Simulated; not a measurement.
# Ba2TaC2: one candidate of a structure search, part 2 of 3

The task: take a trial cell of Ba2TaC2 to zero force and stress.

DFT PBE, scalar-relativistic, plane waves, PAW. Earlier steps stand in the parts before.

## (3) Final relaxation

The input, input.yaml:

```yaml
crystal:
  lattice:
    - [3.99932599, 0.0, 0.0]
    - [-1.99966299, 3.4635179, 0.0]
    - [0.0, 0.0, 8.59480375]
  atoms:
    - { symbol: Ba, position: [0.0, 0.0, 0.20769344] }
    - { symbol: Ba, position: [0.0, 0.0, 0.79230656] }
    - { symbol: Ta, position: [0.66666667, 0.33333333, 0.5] }
    - { symbol: C, position: [0.33333333, 0.66666667, 0.0] }
    - { symbol: C, position: [0.66666667, 0.33333333, 0.0] }
basis:
  ecutwfc: 420
kpoints:
  mp_grid: { grid: [12, 12, 6] }
hamiltonian:
  xc: pbe
scf:
  occupations: { method: gaussian, width: 0.1 }
output:
  forces: true
  stress: true
  eigenvalues: true
  write_density: true
  write_potential: true
  elf: true
  volumetric_format: npy
relax:
  adjacent_minimum: "off"
  f_tol: 0.01
  max_steps: 80
  cell: { stress_tol: 0.05 }
```

Launch:

```bash
$ dft run input.yaml --threads 1 --pin off --max-ram 2560MiB --backend cpu --events-out ev --progress --plain --runs-dir out
```

The program printed:

```text
Warning: RAYON_NUM_THREADS=1 ignored (pool sized by the plan → 1); use --threads N
Engine: dft, aarch64-unknown-linux-gnu
Pseudopotentials: kind: paw
Pseudopotential: Ba, paw, valence charge 10, recommended cutoff 420 eV (normal), Ba.paw
Pseudopotential: Ta, paw, valence charge 13, recommended cutoff 420 eV (normal), Ta.paw
Pseudopotential: C, paw, valence charge 4, recommended cutoff 420 eV (normal), C.paw
Functional definition: PBE
  parameter kappa = 0.804
  parameter beta = 0.06672455060314922
  exchange = pbe_x(kappa = kappa, mu = beta*pi^2/3)
  correlation = pbe_c(beta = beta)
Crystal: 5 atoms, lattice volume = 119.053 Å³
Basis set: ecut = 420 eV, 2333 PW (Γ), exchange–correlation on 54×54×120 points (8 copies of the dense FFT grid, shifted against one another)
Bands: 26, of which v1, the nominal top of the filled ones, is band 21 counted from 1 (20 counted from 0)
Symmetry: 12 space group operations
Space group: P-6m2 (ITA 187), of the structure as read, at distance tolerance 4.9e-5 Å
k-points: 76 of 864 (time reversal used)
Non-local potential: Ba, projectors of the file, l = 0: 3, l = 1: 2, l = 2: 2, l = 3: 2
Non-local potential: Ta, projectors of the file, l = 0: 3, l = 1: 2, l = 2: 2, l = 3: 1
Non-local potential: C, projectors of the file, l = 0: 2, l = 1: 2, l = 2: 1
PAW form: soft (Blöchl's): semilocal exchange-correlation on the pseudo side does not see the compensation charge
PAW one-centre angular grid: Ba, 194 points (default); XC on 64 Gauss nodes
PAW one-centre angular grid: Ta, 590 points (default); XC on 64 Gauss nodes
PAW one-centre angular grid: C, 110 points (default); XC on 64 Gauss nodes
Initial density: superposition of atomic densities (neutral atoms: chi_scale 0, normalization atom), corrected by the library's trained network
Initial wavefunctions: pseudopotential atomic-orbital guess
Functional: x = pbe(κ = 0.804, μ = 0.2195149727645171), c = pbe(β = 0.06672455060314922)
SCF iter   1: F=—  HF=-22323.446045 eV  |F-HF|=—  |Δ(HF+E_count)|=         —  Δρ=2.03e-2  dr2=3.99e0  ethr=1.77e-3  ⟨swp⟩=6.4  Hψ=10103  notcnv=0
preconditioner: auto → Kerker (q_TF=auto, 2.284 Å⁻¹)  [metal: Δε(μ)=0.018 eV  Ē_g=8.065 eV  σ=0.100 eV  W_gap=0.10  n_scr=24 (ndim 8)  ℏωp=18.3 eV  f_vac=0.000  D(μ)=8.76/eV (n_scr^D=98)]
SCF iter   2: F=—  HF=-22323.279181 eV  |F-HF|=—  |Δ(HF+E_count)|=   1.67e-1  Δρ=7.35e-3  dr2=6.99e-1  ethr=1.77e-3  ⟨swp⟩=1.4  Hψ=2657  notcnv=0  defer=2
SCF iter   3: F=—  HF=-22323.245527 eV  |F-HF|=—  |Δ(HF+E_count)|=   3.37e-2  Δρ=2.34e-3  dr2=9.93e-3  ethr=1.71e-3  ⟨swp⟩=1.0  Hψ=1971  notcnv=0  defer=3
SCF iter   4: F=—  HF=-22323.244168 eV  |F-HF|=—  |Δ(HF+E_count)|=   1.36e-3  Δρ=7.27e-4  dr2=6.41e-3  ethr=2.42e-5  ⟨swp⟩=2.4  Hψ=3139  notcnv=0  defer=1
SCF iter   5: F=—  HF=-22323.243794 eV  |F-HF|=—  |Δ(HF+E_count)|=   3.74e-4  Δρ=1.74e-4  dr2=1.98e-4  ethr=1.56e-5  ⟨swp⟩=1.1  Hψ=1981  notcnv=0  defer=1
SCF iter   6: F=—  HF=-22323.243778 eV  |F-HF|=—  |Δ(HF+E_count)|=   1.59e-5  Δρ=7.84e-5  dr2=4.02e-5  ethr=4.82e-7  ⟨swp⟩=2.4  Hψ=3210  notcnv=0  defer=1
SCF iter   7: F=—  HF=-22323.243769 eV  |F-HF|=—  |Δ(HF+E_count)|=   8.32e-6  Δρ=2.15e-5  dr2=2.71e-6  ethr=9.81e-8  ⟨swp⟩=1.2  Hψ=1992  notcnv=0  defer=3
SCF iter   8: F=-22323.243769 eV  HF=-22323.243769 eV  |F-HF|=3.42e-9  |Δ(HF+E_count)|=   1.60e-7  Δρ=3.28e-6  dr2=2.24e-8  ethr=2.44e-10  ⟨swp⟩=9.4  Hψ=14983  notcnv=0
the search or the solves at the SCF's close seem to have found levels that the self-consistency loop had missed (the run counts 1). By its estimate they hold under 1e-12 electrons; where the run keeps them, the occupations were computed again with them
SCF 1 converged in 8 iterations: F = -22323.243769 eV  dr2 = 2.24e-8
relax step   1: F+E_penalty+E_count = -22323.24376921 eV  Δ(F+E_penalty+E_count) = +0.000e0 eV  max|allowed force component| = 2.855e-2 eV/Å  Δτ_max = 0.0000 Å  P = -2.670 GPa  Ω = 119.053 Å³  (8 SCF iters, dr2 threshold 1.00e-7 eV, accepted)
Crystal: 5 atoms, lattice volume = 114.613 Å³
Basis set: ecut = 420 eV, 2251 PW (Γ), exchange–correlation on 54×54×120 points (8 copies of the dense FFT grid, shifted against one another)
Initial density: handed on by an earlier stage of this run
Initial wavefunctions: those handed on with the density
SCF iter   1: F=—  HF=-22324.152334 eV  |F-HF|=—  |Δ(HF+E_count)|=         —  Δρ=1.68e-2  dr2=3.30e0  ethr=3.10e-3  ⟨swp⟩=7.9  Hψ=11136  notcnv=0
preconditioner: auto → Kerker (q_TF=auto, 2.299 Å⁻¹)  [metal: Δε(μ)=0.006 eV  Ē_g=8.037 eV  σ=0.100 eV  W_gap=0.03  n_scr=24 (ndim 8)  ℏωp=18.7 eV  f_vac=0.000  D(μ)=7.46/eV (n_scr^D=80)]
SCF iter   2: F=—  HF=-22324.041963 eV  |F-HF|=—  |Δ(HF+E_count)|=   1.10e-1  Δρ=6.73e-3  dr2=5.96e-1  ethr=3.10e-3  ⟨swp⟩=1.1  Hψ=2588  notcnv=0
SCF iter   3: F=—  HF=-22324.010756 eV  |F-HF|=—  |Δ(HF+E_count)|=   3.12e-2  Δρ=1.58e-3  dr2=1.20e-2  ethr=1.45e-3  ⟨swp⟩=1.8  Hψ=2199  notcnv=0
SCF iter   4: F=—  HF=-22324.006525 eV  |F-HF|=—  |Δ(HF+E_count)|=   4.23e-3  Δρ=5.39e-4  dr2=6.02e-4  ethr=2.92e-5  ⟨swp⟩=2.1  Hψ=3442  notcnv=0  defer=2
SCF iter   5: F=—  HF=-22324.006537 eV  |F-HF|=—  |Δ(HF+E_count)|=   1.19e-5  Δρ=2.34e-4  dr2=1.21e-4  ethr=1.47e-6  ⟨swp⟩=2.1  Hψ=3303  notcnv=0  defer=2
SCF iter   6: F=—  HF=-22324.006576 eV  |F-HF|=—  |Δ(HF+E_count)|=   3.83e-5  Δρ=4.29e-5  dr2=8.29e-6  ethr=2.94e-7  ⟨swp⟩=2.3  Hψ=3286  notcnv=0  defer=4
SCF iter   7: F=-22324.006575 eV  HF=-22324.006575 eV  |F-HF|=3.65e-8  |Δ(HF+E_count)|=   2.66e-7  Δρ=1.40e-5  dr2=2.81e-7  ethr=1.22e-9  ⟨swp⟩=12.9  Hψ=20620  notcnv=0
SCF 2 converged in 7 iterations: F = -22324.006575 eV  dr2 = 2.81e-7
relax step   2: F+E_penalty+E_count = -22324.00657522 eV  Δ(F+E_penalty+E_count) = -7.628e-1 eV  max|allowed force component| = 9.932e-2 eV/Å  Δτ_max = 0.0134 Å  P = -2.849 GPa  Ω = 114.613 Å³  energy of the carried Pulay correction = +2.460e-3 eV  (7 SCF iters, dr2 threshold 5.00e-7 eV, accepted)
Crystal: 5 atoms, lattice volume = 107.239 Å³
Basis set: ecut = 420 eV, 2047 PW (Γ), exchange–correlation on 54×54×120 points (8 copies of the dense FFT grid, shifted against one another)
iter 1 solved again at ethr=1.33e-3 eV; its pass at ethr=3.10e-3 eV (dr2=5.44e-1 eV) is discarded
SCF iter   1: F=—  HF=-22324.804128 eV  |F-HF|=—  |Δ(HF+E_count)|=         —  Δρ=8.13e-3  dr2=5.46e-1  ethr=1.33e-3  ⟨swp⟩=1.8  Hψ=15050  notcnv=0
preconditioner: auto → Kerker (q_TF=auto, 2.324 Å⁻¹)  [metal: Δε(μ)=0.013 eV  Ē_g=8.449 eV  σ=0.100 eV  W_gap=0.07  n_scr=24 (ndim 8)  ℏωp=19.3 eV  f_vac=0.000  D(μ)=5.85/eV (n_scr^D=50)]
SCF iter   2: F=—  HF=-22324.773747 eV  |F-HF|=—  |Δ(HF+E_count)|=   3.04e-2  Δρ=4.28e-3  dr2=1.21e-1  ethr=1.33e-3  ⟨swp⟩=1.5  Hψ=2400  notcnv=0
SCF iter   3: F=—  HF=-22324.759379 eV  |F-HF|=—  |Δ(HF+E_count)|=   1.44e-2  Δρ=1.18e-3  dr2=2.38e-3  ethr=2.96e-4  ⟨swp⟩=2.7  Hψ=3312  notcnv=0
SCF iter   4: F=—  HF=-22324.759014 eV  |F-HF|=—  |Δ(HF+E_count)|=   3.66e-4  Δρ=3.39e-4  dr2=3.82e-4  ethr=5.81e-6  ⟨swp⟩=2.1  Hψ=3441  notcnv=0
SCF iter   5: F=—  HF=-22324.758968 eV  |F-HF|=—  |Δ(HF+E_count)|=   4.55e-5  Δρ=9.56e-5  dr2=1.27e-5  ethr=9.33e-7  ⟨swp⟩=2.3  Hψ=3248  notcnv=0
SCF iter   6: F=—  HF=-22324.758974 eV  |F-HF|=—  |Δ(HF+E_count)|=   6.09e-6  Δρ=2.20e-5  dr2=5.97e-7  ethr=3.10e-8  ⟨swp⟩=2.0  Hψ=3483  notcnv=0
SCF iter   7: F=-22324.758975 eV  HF=-22324.758975 eV  |F-HF|=2.93e-8  |Δ(HF+E_count)|=   3.23e-7  Δρ=7.91e-6  dr2=8.68e-8  ethr=1.22e-9  ⟨swp⟩=15.3  Hψ=21067  notcnv=0
SCF 3 converged in 7 iterations: F = -22324.758975 eV  dr2 = 8.68e-8
  Residual-converged pass: ⟨swp⟩=1.0  Hψ=2281  notcnv=0  max |occ|·‖R‖ = 7.0e-9 eV (tolerance 1.0e-8 eV)  dr2=8.68e-8  dr2_onsite=1.41e-9  max |Δocc| = 4.9e-11
relax step   3: F+E_penalty+E_count = -22324.75897479 eV  Δ(F+E_penalty+E_count) = -7.524e-1 eV  max|allowed force component| = 2.385e-1 eV/Å  Δτ_max = 0.0286 Å  P = -1.498 GPa  Ω = 107.239 Å³  energy of the carried Pulay correction = +6.759e-3 eV  (7 SCF iters, dr2 threshold 5.00e-7 eV, accepted)
[... from here on, the SCF cycles and remarks between the steps are left out ...]
relax step   4: F+E_penalty+E_count = -22325.41233551 eV  Δ(F+E_penalty+E_count) = -6.534e-1 eV  max|allowed force component| = 2.690e-1 eV/Å  Δτ_max = 0.0539 Å  P = -1.880 GPa  Ω = 101.355 Å³  energy of the carried Pulay correction = +1.040e-2 eV  (8 SCF iters, dr2 threshold 5.00e-7 eV, accepted)
relax step   5: F+E_penalty+E_count = -22325.92398642 eV  Δ(F+E_penalty+E_count) = -5.117e-1 eV  max|allowed force component| = 1.169e-1 eV/Å  Δτ_max = 0.0491 Å  P = +1.193 GPa  Ω = 93.937 Å³  energy of the carried Pulay correction = +1.527e-2 eV  (7 SCF iters, dr2 threshold 5.00e-7 eV, accepted)
relax step   6: F+E_penalty+E_count = -22326.11598249 eV  Δ(F+E_penalty+E_count) = -1.920e-1 eV  max|allowed force component| = 6.421e-2 eV/Å  Δτ_max = 0.0052 Å  P = +0.489 GPa  Ω = 92.713 Å³  energy of the carried Pulay correction = +1.611e-2 eV  (10 SCF iters, dr2 threshold 5.00e-7 eV, accepted)
relax step   7: F+E_penalty+E_count = -22326.15412693 eV  Δ(F+E_penalty+E_count) = -3.814e-2 eV  max|allowed force component| = 8.797e-2 eV/Å  Δτ_max = 0.0447 Å  P = +0.594 GPa  Ω = 92.649 Å³  energy of the carried Pulay correction = +1.615e-2 eV  (8 SCF iters, dr2 threshold 5.00e-7 eV, accepted)
relax step   8: F+E_penalty+E_count = -22326.15552556 eV  Δ(F+E_penalty+E_count) = -1.399e-3 eV  max|allowed force component| = 2.569e-2 eV/Å  Δτ_max = 0.0083 Å  P = -0.784 GPa  Ω = 94.107 Å³  energy of the carried Pulay correction = +1.515e-2 eV  (6 SCF iters, dr2 threshold 5.00e-7 eV, accepted)
relax step   9: F+E_penalty+E_count = -22326.15880803 eV  Δ(F+E_penalty+E_count) = -3.282e-3 eV  max|allowed force component| = 9.188e-3 eV/Å  Δτ_max = 0.0026 Å  P = -0.047 GPa  Ω = 93.169 Å³  energy of the carried Pulay correction = +1.579e-2 eV  (7 SCF iters, dr2 threshold 5.00e-7 eV, accepted)
relax step  10: F+E_penalty+E_count = -22326.15892671 eV  Δ(F+E_penalty+E_count) = -1.187e-4 eV  max|allowed force component| = 4.417e-3 eV/Å  Δτ_max = 0.0015 Å  P = +0.016 GPa  Ω = 93.059 Å³  energy of the carried Pulay correction = +1.587e-2 eV  (7 SCF iters, dr2 threshold 1.36e-8 eV, accepted)
relax step  11: F+E_penalty+E_count = -22326.25219231 eV  Δ(F+E_penalty+E_count) = -9.327e-2 eV  max|allowed force component| = 1.080e-3 eV/Å  Δτ_max = 0.0000 Å  P = +0.773 GPa  Ω = 93.059 Å³  stress off target by 2.41e0 GPa  SCF on the basis re-selected at this cell (its energy is not comparable with the rows above)  (9 SCF iters)
relax step  12: F+E_penalty+E_count = -22326.26372467 eV  Δ(F+E_penalty+E_count) = -1.153e-2 eV  max|allowed force component| = 2.161e-2 eV/Å  Δτ_max = 0.0186 Å  P = +0.041 GPa  Ω = 94.185 Å³  energy of the carried Pulay correction = -1.066e-3 eV  (7 SCF iters, dr2 threshold 5.00e-7 eV, accepted)
relax step  13: F+E_penalty+E_count = -22326.26386735 eV  Δ(F+E_penalty+E_count) = -1.427e-4 eV  max|allowed force component| = 1.767e-3 eV/Å  Δτ_max = 0.0034 Å  P = -0.028 GPa  Ω = 94.158 Å³  energy of the carried Pulay correction = -1.065e-3 eV  (6 SCF iters, dr2 threshold 8.01e-8 eV, accepted)
relax step  14: F+E_penalty+E_count = -22326.26389839 eV  Δ(F+E_penalty+E_count) = -3.104e-5 eV  max|allowed force component| = 1.335e-4 eV/Å  Δτ_max = 0.0001 Å  P = +0.001 GPa  Ω = 94.128 Å³  energy of the carried Pulay correction = -1.039e-3 eV  (5 SCF iters, dr2 threshold 7.82e-9 eV, accepted)
iter 1 solved again at ethr=5.03e-7 eV; its pass at ethr=3.10e-3 eV (dr2=2.06e-4 eV) is discarded
SCF iter   1: F=—  HF=-22326.265090 eV  |F-HF|=—  |Δ(HF+E_count)|=         —  Δρ=1.04e-4  dr2=8.21e-7  ethr=5.03e-7  ⟨swp⟩=3.1  Hψ=17188  notcnv=0
preconditioner: auto → Kerker (q_TF=auto, 2.375 Å⁻¹)  [metal: Δε(μ)=0.021 eV  Ē_g=9.768 eV  σ=0.100 eV  W_gap=0.12  n_scr=14 (ndim 8)  ℏωp=20.6 eV  f_vac=0.000  D(μ)=2.85/eV (n_scr^D=14)]
SCF iter   2: F=—  HF=-22326.265126 eV  |F-HF|=—  |Δ(HF+E_count)|=   3.64e-5  Δρ=5.36e-5  dr2=1.68e-7  ethr=2.00e-9  ⟨swp⟩=2.2  Hψ=3471  notcnv=0
SCF iter   3: F=—  HF=-22326.265135 eV  |F-HF|=—  |Δ(HF+E_count)|=   9.27e-6  Δρ=1.41e-5  dr2=1.30e-8  ethr=4.11e-10  ⟨swp⟩=2.1  Hψ=2908  notcnv=0
SCF iter   4: F=—  HF=-22326.265136 eV  |F-HF|=—  |Δ(HF+E_count)|=   6.07e-7  Δρ=5.79e-7  dr2=1.69e-9  ethr=3.16e-11  ⟨swp⟩=2.0  Hψ=3431  notcnv=0
SCF iter   5: F=—  HF=-22326.265136 eV  |F-HF|=—  |Δ(HF+E_count)|=  5.09e-11  Δρ=2.37e-7  dr2=1.74e-10  ethr=4.12e-12  ⟨swp⟩=1.2  Hψ=2012  notcnv=0
SCF iter   6: F=-22326.265136 eV  HF=-22326.265136 eV  |F-HF|=1.46e-11  |Δ(HF+E_count)|=  1.16e-10  Δρ=4.84e-8  dr2=1.66e-11  ethr=1.00e-12  ⟨swp⟩=7.4  Hψ=10875  notcnv=0
SCF 15 converged in 6 iterations: F = -22326.265136 eV  dr2 = 1.66e-11
relax step  15: F+E_penalty+E_count = -22326.26513601 eV  Δ(F+E_penalty+E_count) = -1.238e-3 eV  max|allowed force component| = 5.878e-5 eV/Å  Δτ_max = 0.0000 Å  P = +0.019 GPa  Ω = 94.128 Å³  stress off target by 4.30e-2 GPa  SCF on the basis re-selected at this cell (its energy is not comparable with the rows above)  (6 SCF iters)
basis re-selected at this cell: Δ(F+E_penalty+E_count) = -1.238e-3 eV, ΔP = +0.018 GPa vs the last step (what re-selecting the basis moved, of the pressure what is left beyond the Pulay correction that the steps carried, after the strain that the cell walked since its last selection, with what the two solves' SCF thresholds leave and, on support functions, any second-order correction that the steps lacked; it is no measure of the basis error at this ecutwfc). This SCF's stress stands 4.30e-2 GPa from its target on what of the cell is left free (relax.cell.stress_tol is 5.00e-2 GPa) and its largest allowed force component is 5.88e-5 eV/Å (relax.f_tol is 1.00e-2 eV/Å): within both
SCF converged after 6 iterations
Free energy (F): -22326.265136 eV
Harris-Foulkes:  -22326.265136 eV  (|F-HF|=1.46e-11)
Internal energy: -22326.250879 eV  (E = F + TS)
E sigma→0 (E₀):  -22326.258007 eV
Entropy (-TS):   -0.014257 eV (-2.851 meV/atom)
Fermi energy:    13.853366 eV
--- Per-component energies (eV) ---
  E_band       = -127.376979
  E_kinetic    = 877.868988
  E_local      = -1293.915432  (includes V_loc(G=0)·N_el)
  E_nonlocal   = 182.723540
  E_hartree    = 448.074421
  E_xc         = -650.887354
  E_vxc        = -595.506668  (∫ρ·V_xc dr)
  E_paw        = -19045.039192  (= ΣΔE_a)
  E_vpaw       = -194.696440  (= ΣTr[D̂ρ^β])
  E_aug_tail   = 0.000164  (compensation charges beyond the density's cutoff)
  E_ewald      = -2845.076014
  E_smearing   = -0.014257  (= −TS)
  E_closure    = 0.000000  (closes the sum)
  Σ components = -22326.265136   (vs F -22326.265136, Δ=0.00e0)
--- Forces (eV/Å), atoms counted from 1 ---
  atom   1  Ba     0.00000000     0.00000000    -0.00005878
  atom   2  Ba     0.00000000     0.00000000     0.00005878
  atom   3  Ta     0.00000000    -0.00000000     0.00000000
  atom   4  C     -0.00000000     0.00000000     0.00000000
  atom   5  C      0.00000000     0.00000000     0.00000000
  max |Σ_I F_I| component: 1.26e-16 eV/Å
--- Stress (GPa, compression-positive) ---
        0.006362       0.000000      -0.000000
        0.000000       0.006362      -0.000000
       -0.000000      -0.000000       0.043024
  P = ⅓ Tr σ = 0.0186 GPa (0.186 kbar)
--- Band table (eV; the first three rows and the last of 76) ---
  k-point 0: bands = ["-54.2099", "-20.7163", "-20.3552", "-20.3552", "-15.1035", "-15.0740", "-3.2720", "-0.4575", "1.5286", "2.8573", "2.8573", "2.8767", "2.8767", "8.4370", "9.2586", "9.8272", "9.8272", "12.8515", "13.0332", "13.8681", "14.2205", "14.6364", "14.7117", "14.7117", "16.3827", "16.3986"]
  k-point 1: bands = ["-54.2099", "-20.7162", "-20.3552", "-20.3552", "-15.1033", "-15.0742", "-3.2712", "-0.4636", "1.5383", "2.8573", "2.8573", "2.8767", "2.8767", "8.3415", "9.3705", "9.8271", "9.8271", "12.8521", "13.0668", "13.8137", "14.2143", "14.6199", "14.7119", "14.7119", "16.3838", "16.3961"]
  k-point 2: bands = ["-54.2099", "-20.7162", "-20.3552", "-20.3552", "-15.1027", "-15.0748", "-3.2695", "-0.4757", "1.5575", "2.8573", "2.8573", "2.8767", "2.8767", "8.1945", "9.5509", "9.8271", "9.8271", "12.8530", "13.1624", "13.6705", "14.2009", "14.5945", "14.7122", "14.7122", "16.3850", "16.3916"]
  k-point 75: bands = ["-54.1761", "-20.6847", "-20.6844", "-20.6432", "-13.6295", "-13.6161", "-1.4910", "-1.4839", "-1.2319", "-1.2203", "0.7869", "1.2497", "2.2118", "2.2167", "6.8001", "10.7941", "10.8605", "13.2463", "13.3317", "13.3515", "13.7191", "14.0550", "15.3966", "16.9555", "17.0649", "17.4778"]
--- Relaxed structure (13 steps of the walk, 13 accepted, 2 SCFs on fresh bases) ---
  F+E_penalty+E_count = -22326.26513601 eV   max|allowed force component| = 5.878e-5 eV/Å   (the final SCF, on the basis selected at the relaxed cell)
  cell:  # Å, volume = 94.1279 Å³
    - [3.12645302583516, -2.256703285368322e-9, 0.0]
    - [-1.5632265109632177, 2.707587745240326, 0.0]
    - [0.0, 0.0, 11.119461240264892]
  atoms:
    - { symbol: Ba, position: [-5.181040782962698e-17, 1.480297370992096e-17, 0.20036319738003477] }
    - { symbol: Ba, position: [-5.181040782962698e-17, 1.480297370992096e-17, 0.7996368026199651] }
    - { symbol: Ta, position: [0.6666666666666665, 0.3333333333333333, 0.5] }
    - { symbol: C, position: [0.33333333333333326, 0.6666666666666669, 1.6146718658718016e-19] }
    - { symbol: C, position: [0.6666666666666665, 0.3333333333333333, 1.6146718658718016e-19] }
```

Wall time 13 min (1 thread of Arm Neoverse N1, shared host); peak memory 0.56 GiB.

Step by step:

| step | energy from step 1 (eV/cell) | largest force component (eV/Å) | pressure (GPa) | volume (Å³) |
| --- | --- | --- | --- | --- |
| 1 | 0.0000 | 0.0285 | -2.67 | 119.05 |
| 2 | -0.7628 | 0.0993 | -2.85 | 114.61 |
| 3 | -1.5152 | 0.2385 | -1.50 | 107.24 |
| 4 | -2.1686 | 0.2690 | -1.88 | 101.36 |
| 5 | -2.6802 | 0.1169 | 1.19 | 93.94 |
| 6 | -2.8722 | 0.0642 | 0.49 | 92.71 |
| 7 | -2.9104 | 0.0880 | 0.59 | 92.65 |
| 8 | -2.9118 | 0.0257 | -0.78 | 94.11 |
| 9 | -2.9150 | 0.0092 | -0.05 | 93.17 |
| 10 | -2.9152 | 0.0044 | 0.02 | 93.06 |
| 11 | -3.0084 | 0.0011 | 0.77 | 93.06 |
| 12 | -3.0200 | 0.0216 | 0.04 | 94.18 |
| 13 | -3.0201 | 0.0018 | -0.03 | 94.16 |
| 14 | -3.0201 | 0.0001 | 0.00 | 94.13 |
| 15 | -3.0214 | 0.0001 | 0.02 | 94.13 |

Step 1 is the start. Steps 11, 15 each repeat the geometry before them on a plane-wave basis chosen anew, so the energy can jump there without any move.

|  | before | after | change |
| --- | --- | --- | --- |
| a (Å) | 3.999 | 3.126 | -21.8 % |
| b (Å) | 3.999 | 3.126 | -21.8 % |
| c (Å) | 8.595 | 11.119 | +29.4 % |
| volume (Å³/atom) | 23.81 | 18.83 | -20.9 % |
| shortest distance (Å) | 2.309 | 1.805 | -21.8 % |
| space group (0.01 Å) | P-6m2 | P-6m2 | same |

The run keeps the 12 symmetry operations of the start, so it could not have lowered the symmetry.

Density in a lattice plane of the grid's cell (edges 3.13 and 11.12 Å, at 0.333 of the third edge), which holds Ta and C.

Ten even steps from ' ' (0.09 e/Å³) to '@' (3.98 e/Å³):
```
      ..::..
            
  ..        
..::..      
  ..        
            
            
            
      ==@@==
..  ..@@%%@@
      ==@@==
            
            
            
  ..        
..::..      
  ..        
            
      ..::..
    ..::--::
```
Columns run along the first of these edges and rows up along the second, over one cell in 6 and 20 even steps from the bottom left corner. Atoms in the plane (fractional): Ta at (0.67, 0.50), C at (0.67, 0.00).

ELF in the same plane.

Values, 12 rows by 6 columns:
```
0.16 0.15 0.17 0.54 0.81 0.53
0.63 0.78 0.64 0.21 0.15 0.24
0.62 0.77 0.63 0.18 0.09 0.21
0.17 0.15 0.18 0.31 0.43 0.31
0.24 0.44 0.24 0.25 0.47 0.26
0.26 0.33 0.29 0.71 0.05 0.68
0.24 0.44 0.24 0.25 0.47 0.26
0.17 0.15 0.18 0.31 0.43 0.31
0.62 0.77 0.63 0.18 0.09 0.21
0.63 0.78 0.64 0.21 0.15 0.24
0.16 0.15 0.17 0.54 0.81 0.53
0.57 0.45 0.58 0.62 0.04 0.59
```
Columns run along the first of these edges and rows up along the second, over one cell in 6 and 12 even steps from the bottom left corner. Atoms in the plane (fractional): Ta at (0.67, 0.50), C at (0.67, 0.00).

Both are smooth fields of the valence electrons: close to the nuclei they are not physical.

Maxima of ELF outside the ion cores: 0.87 beside C, off the lines to its neighbours, 0.8 Å from C; 0.82 on the C–C line, 0.9 Å from C; 0.64 between the atoms, 2.1 Å from Ta.

[end of part 2 of 3]
